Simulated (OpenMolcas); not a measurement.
# Pt⁴⁺ among point charges: CASSCF and CASPT2 levels and susceptibility, part 2 of 2

Aim: the splitting of the states of Pt⁴⁺ in the field of 6 point charges, its lowest levels with spin-orbit coupling and its magnetic susceptibility.

OpenMolcas 26.06; ANO-RCC-VDZP, DKH2, active space 6 electrons in 5 orbitals (5d), orbitals: per spin and parity. Surroundings: 6 point charges of -1.7 e arranged as an octahedron (Oh), 2.18 Å from the ion. Earlier steps stand in the parts before.

**7. CASPT2: IPEA 0.25, imaginary shift 0.1 (closed shells correlated: 5s 5p)**

The input, a.inp:

```
>>> COPY JOB001 $Project.JobIph
&CASPT2
Multistate=5 1 2 3 4 5
NoMult
Frozen=14 16
IPEA=0.25
Imaginary=0.1
MaxIter=60
WThr=0.0 0.3 0.05
PrWF=0.5
NoMix
>>> COPY JOB002 $Project.JobIph
&CASPT2
Multistate=45 1 2 3 4 5 6 7 8 9 10 11 12 13 14 15 16 17 18 19 20 21 22
23 24 25 26 27 28 29 30 31 32 33 34 35 36 37 38 39 40 41 42 43 44 45
NoMult
Frozen=14 16
IPEA=0.25
Imaginary=0.1
MaxIter=60
WThr=0.0 0.3 0.05
PrWF=0.5
NoMix
>>> COPY JOB003 $Project.JobIph
&CASPT2
Multistate=50 1 2 3 4 5 6 7 8 9 10 11 12 13 14 15 16 17 18 19 20 21 22
23 24 25 26 27 28 29 30 31 32 33 34 35 36 37 38 39 40 41 42 43 44 45 46
47 48 49 50
NoMult
Frozen=14 16
IPEA=0.25
Imaginary=0.1
MaxIter=60
WThr=0.0 0.3 0.05
PrWF=0.5
NoMix
```

The log of the run:

```text
Orbital specifications:
      -----------------------

      Symmetry species                           1   2
                                                ag  au
      Frozen orbitals                           14  16
      Inactive orbitals                          1   3
      Active orbitals                            5   0
      Secondary orbitals                         7  13
      Deleted orbitals                           0   0
      Number of basis functions                 27  32
Type of calculation                        SS-CASPT2
      Fock operator                              state-specific
      IPEA shift                                 0.25
      Real shift                                 0.00
      Imaginary shift                            0.10
      The input orbitals will be transformed to quasi-canonical
Reference energy:      -18402.2740053591
      E2 (Non-variational):      -0.2058714471
      Shift correction:          -0.0001015818
      E2 (Variational):          -0.2059730289
      Total energy:          -18402.4799783880
      Residual norm:              0.0000001027
      Reference weight:           0.95950
      Contributions to the CASPT2 correlation energy
      Active & Virtual Only:         -0.0679780486
      One Inactive Excited:          -0.0964874800
      Two Inactive Excited:          -0.0414059185
Reference energy:      -18402.2740053591
      E2 (Non-variational):      -0.2058707872
      Shift correction:          -0.0001015360
      E2 (Variational):          -0.2059723232
      Total energy:          -18402.4799776823
      Residual norm:              0.0000001011
      Reference weight:           0.95950
      Contributions to the CASPT2 correlation energy
      Active & Virtual Only:         -0.0679775043
      One Inactive Excited:          -0.0964873801
      Two Inactive Excited:          -0.0414059027
::    CASPT2 Root  1     Total energy: -18402.47997839
::    CASPT2 Root  2     Total energy: -18402.47997768
::    CASPT2 Root  3     Total energy: -18402.47996775
::    CASPT2 Root  4     Total energy: -18402.45272044
::    CASPT2 Root  5     Total energy: -18402.45261617
Orbital specifications:
      -----------------------

      Symmetry species                           1   2
                                                ag  au
      Frozen orbitals                           14  16
      Inactive orbitals                          1   3
      Active orbitals                            5   0
      Secondary orbitals                         7  13
      Deleted orbitals                           0   0
      Number of basis functions                 27  32
Type of calculation                        SS-CASPT2
      Fock operator                              state-specific
      IPEA shift                                 0.25
      Real shift                                 0.00
      Imaginary shift                            0.10
      The input orbitals will be transformed to quasi-canonical
Reference energy:      -18402.2009139781
      E2 (Non-variational):      -0.2105791959
      Shift correction:          -0.0000956021
      E2 (Variational):          -0.2106747980
      Total energy:          -18402.4115887761
      Residual norm:              0.0000003736
      Reference weight:           0.95919
      Contributions to the CASPT2 correlation energy
      Active & Virtual Only:         -0.0697335113
      One Inactive Excited:          -0.0987400379
      Two Inactive Excited:          -0.0421056467
Reference energy:      -18402.2009139781
      E2 (Non-variational):      -0.2109777167
      Shift correction:          -0.0000964347
      E2 (Variational):          -0.2110741514
      Total energy:          -18402.4119881295
      Residual norm:              0.0000003757
      Reference weight:           0.95902
      Contributions to the CASPT2 correlation energy
      Active & Virtual Only:         -0.0698799274
      One Inactive Excited:          -0.0989246271
      Two Inactive Excited:          -0.0421731622
::    CASPT2 Root  1     Total energy: -18402.41158878
::    CASPT2 Root  2     Total energy: -18402.41198813
::    CASPT2 Root  3     Total energy: -18402.41117300
::    CASPT2 Root  4     Total energy: -18402.40042573
::    CASPT2 Root  5     Total energy: -18402.40045297
::    CASPT2 Root  6     Total energy: -18402.40072904
::    CASPT2 Root  7     Total energy: -18402.39252346
::    CASPT2 Root  8     Total energy: -18402.39244824
::    CASPT2 Root  9     Total energy: -18402.39216748
::    CASPT2 Root 10     Total energy: -18402.38287224
::    CASPT2 Root 11     Total energy: -18402.38274266
::    CASPT2 Root 12     Total energy: -18402.38452039
::    CASPT2 Root 13     Total energy: -18402.38453771
::    CASPT2 Root 14     Total energy: -18402.38448614
::    CASPT2 Root 15     Total energy: -18402.38384821
::    CASPT2 Root 16     Total energy: -18402.38358353
::    CASPT2 Root 17     Total energy: -18402.38395359
::    CASPT2 Root 18     Total energy: -18402.37029318
::    CASPT2 Root 19     Total energy: -18402.37020849
::    CASPT2 Root 20     Total energy: -18402.37029779
::    CASPT2 Root 21     Total energy: -18402.36971547
::    CASPT2 Root 22     Total energy: -18402.36459186
::    CASPT2 Root 23     Total energy: -18402.36451899
::    CASPT2 Root 24     Total energy: -18402.36456748
::    CASPT2 Root 25     Total energy: -18402.36150119
::    CASPT2 Root 26     Total energy: -18402.36162610
::    CASPT2 Root 27     Total energy: -18402.35306874
::    CASPT2 Root 28     Total energy: -18402.34349625
::    CASPT2 Root 29     Total energy: -18402.34348951
::    CASPT2 Root 30     Total energy: -18402.34351214
Orbital specifications:
      -----------------------

      Symmetry species                           1   2
                                                ag  au
      Frozen orbitals                           14  16
      Inactive orbitals                          1   3
      Active orbitals                            5   0
      Secondary orbitals                         7  13
      Deleted orbitals                           0   0
      Number of basis functions                 27  32
Type of calculation                        SS-CASPT2
      Fock operator                              state-specific
      IPEA shift                                 0.25
      Real shift                                 0.00
      Imaginary shift                            0.10
      The input orbitals will be transformed to quasi-canonical
Reference energy:      -18402.1780118323
      E2 (Non-variational):      -0.2098806678
      Shift correction:          -0.0000935278
      E2 (Variational):          -0.2099741955
      Total energy:          -18402.3879860279
      Residual norm:              0.0000001873
      Reference weight:           0.95984
      Contributions to the CASPT2 correlation energy
      Active & Virtual Only:         -0.0701990868
      One Inactive Excited:          -0.0974595894
      Two Inactive Excited:          -0.0422219916
Reference energy:      -18402.1607469304
      E2 (Non-variational):      -0.2107448034
      Shift correction:          -0.0000958075
      E2 (Variational):          -0.2108406109
      Total energy:          -18402.3715875413
      Residual norm:              0.0000002722
      Reference weight:           0.95916
      Contributions to the CASPT2 correlation energy
      Active & Virtual Only:         -0.0687587790
      One Inactive Excited:          -0.1020550574
      Two Inactive Excited:          -0.0399309670
::    CASPT2 Root  1     Total energy: -18402.38798603
::    CASPT2 Root  2     Total energy: -18402.37158754
::    CASPT2 Root  3     Total energy: -18402.37234915
::    CASPT2 Root  4     Total energy: -18402.37204435
::    CASPT2 Root  5     Total energy: -18402.35590959
::    CASPT2 Root  6     Total energy: -18402.35565413
::    CASPT2 Root  7     Total energy: -18402.35565514
::    CASPT2 Root  8     Total energy: -18402.34958909
::    CASPT2 Root  9     Total energy: -18402.34957148
::    CASPT2 Root 10     Total energy: -18402.34750602
::    CASPT2 Root 11     Total energy: -18402.34029629
::    CASPT2 Root 12     Total energy: -18402.34028930
::    CASPT2 Root 13     Total energy: -18402.34020009
::    CASPT2 Root 14     Total energy: -18402.33581147
::    CASPT2 Root 15     Total energy: -18402.33951229
::    CASPT2 Root 16     Total energy: -18402.33957405
::    CASPT2 Root 17     Total energy: -18402.33960368
::    CASPT2 Root 18     Total energy: -18402.32428150
::    CASPT2 Root 19     Total energy: -18402.32417458
::    CASPT2 Root 20     Total energy: -18402.32396429
::    CASPT2 Root 21     Total energy: -18402.32390887
::    CASPT2 Root 22     Total energy: -18402.32388077
::    CASPT2 Root 23     Total energy: -18402.32350591
::    CASPT2 Root 24     Total energy: -18402.32350953
::    CASPT2 Root 25     Total energy: -18402.32329348
::    CASPT2 Root 26     Total energy: -18402.31319160
::    CASPT2 Root 27     Total energy: -18402.30139982
::    CASPT2 Root 28     Total energy: -18402.30141946
::    CASPT2 Root 29     Total energy: -18402.29661470
::    CASPT2 Root 30     Total energy: -18402.28912555
```

This run took 6.1 s in all on 1 thread of Arm Neoverse V2, shared host.

SS-CASPT2: lowest energy less the reference's lowest, -0.2060 hartree; reference weights 0.950 to 0.960.

Spin-free states, with their symmetry labels:

```
state  degeneracy  E (cm-1)  free-ion L (%)
  5T2           3         0         D (100)
   5E           2      5993         D (100)
  3T1           3     15010          H (61)
  3T2           3     17435          H (73)
  3T1           3     19225          H (67)
  1A1           1     20189          G (48)
  3T2           3     20951          G (74)
  3T1           3     21109          P (56)
   3E           2     21326          H (74)
  1T1           3     23699          I (66)
  3T2           3     24078          F (73)
  3A2           1     24199         F (100)
  3T1           3     25331          H (44)
   3E           2     25988          G (72)
  1T2           3     27266          I (95)
  3A1           1     27853         G (100)
   1E           2     28618          G (68)
  3T2           3     29026          D (89)
  1A1           1     29073          I (49)
  3T1           3     29953          G (43)
  1T2           3     30663          I (66)
  1T1           3     30817          G (65)
  1A2           1     31640          I (97)
   3E           2     32162          D (94)
```

With spin-orbit coupling:

```
E (cm-1)  Degeneracy  Label  2S+1
       0           3     T2     5
      97           2      E     5
     390           1     A1     5
     470           3     T1     5
    5830           3     T2     5
    7500           3     T1     5
    9200           2      E     5
   11090           3     T2     5
   12600           1     A2     5
   13460           3     T1     5
   13520           1     A1     5
   14880           1     A1     3
   17080           3     T1     3
   17200           2      E     3
   20400           3     T2     3
   21450           3     T2     3
   22180           2      E     3
   22480           3     T1     3
   22550           1     A2     3
   22870           3     T2     3
   23170           2      E     3
   23760           3     T1     3
   24200           3     T2     3
   24290           3     T1     3
```

Powder χT (cm³ K/mol): 3.29 at 2 K, 3.34 at 5 K, 3.42 at 10 K, 3.58 at 20 K, 3.89 at 50 K, 4.07 at 100 K, 4.22 at 150 K, 4.36 at 200 K, 4.47 at 250 K, 4.55 at 300 K.

**8. The methods side by side**

A. CASSCF
B. SS-CASPT2, IPEA 0.25, imaginary shift 0.1 (closed shells correlated: 5s 5p)

```
method  ground state  first state of that spin (cm-1)  first gap with spin-orbit (cm-1)  χT at 300 K
     A           5T2                          5E 5635                             113.0         4.70
     B           5T2                          5E 5993                              96.8         4.55
```

**9. Results**

This closing draws on all 2 parts.

| quantity | value |
| --- | --- |
| method | SS-CASPT2, IPEA 0.25, imaginary shift 0.1 (closed shells correlated: 5s 5p) |
| spin-free ground state | 5T2, 3-fold in its orbital part |
| first state of the same spin within the active space | 5E at 5990 cm⁻¹ |
| lowest level | 3-fold T2 |
| next level | 96.8 cm⁻¹ |
| χT at 300 K | 4.55 cm³ K/mol |
| effective moment at 300 K | 6.03 μB |

Cost by method:

```
                                              method  time of its own steps  time with the reference
                                           A. CASSCF                   20 s                     20 s
B. SS-CASPT2, IPEA 0.25, imaginary shift 0.1, +5s 5p                  6.1 s                     26 s
```

Times are of one thread on a shared host.

What this shows: The spin-free ground state (5T2) comes to 100 % from free-ion D terms and keeps the highest spin of the shell. χT at 300 K is 4.55, against 3.01 cm³ K/mol for the spin alone, so orbital moment adds to it. An active space of the d shell alone favours high spin; real ions in strong fields can be low spin. CASPT2 does not keep the components of a term degenerate, and the means are used. The field of point charges can differ much from that of real complexes. With metal d orbitals alone active, the gaps between spin states are rough; where two lie within a few thousand cm-1, their order is open. This is an electrostatic model: the charges have no orbitals.
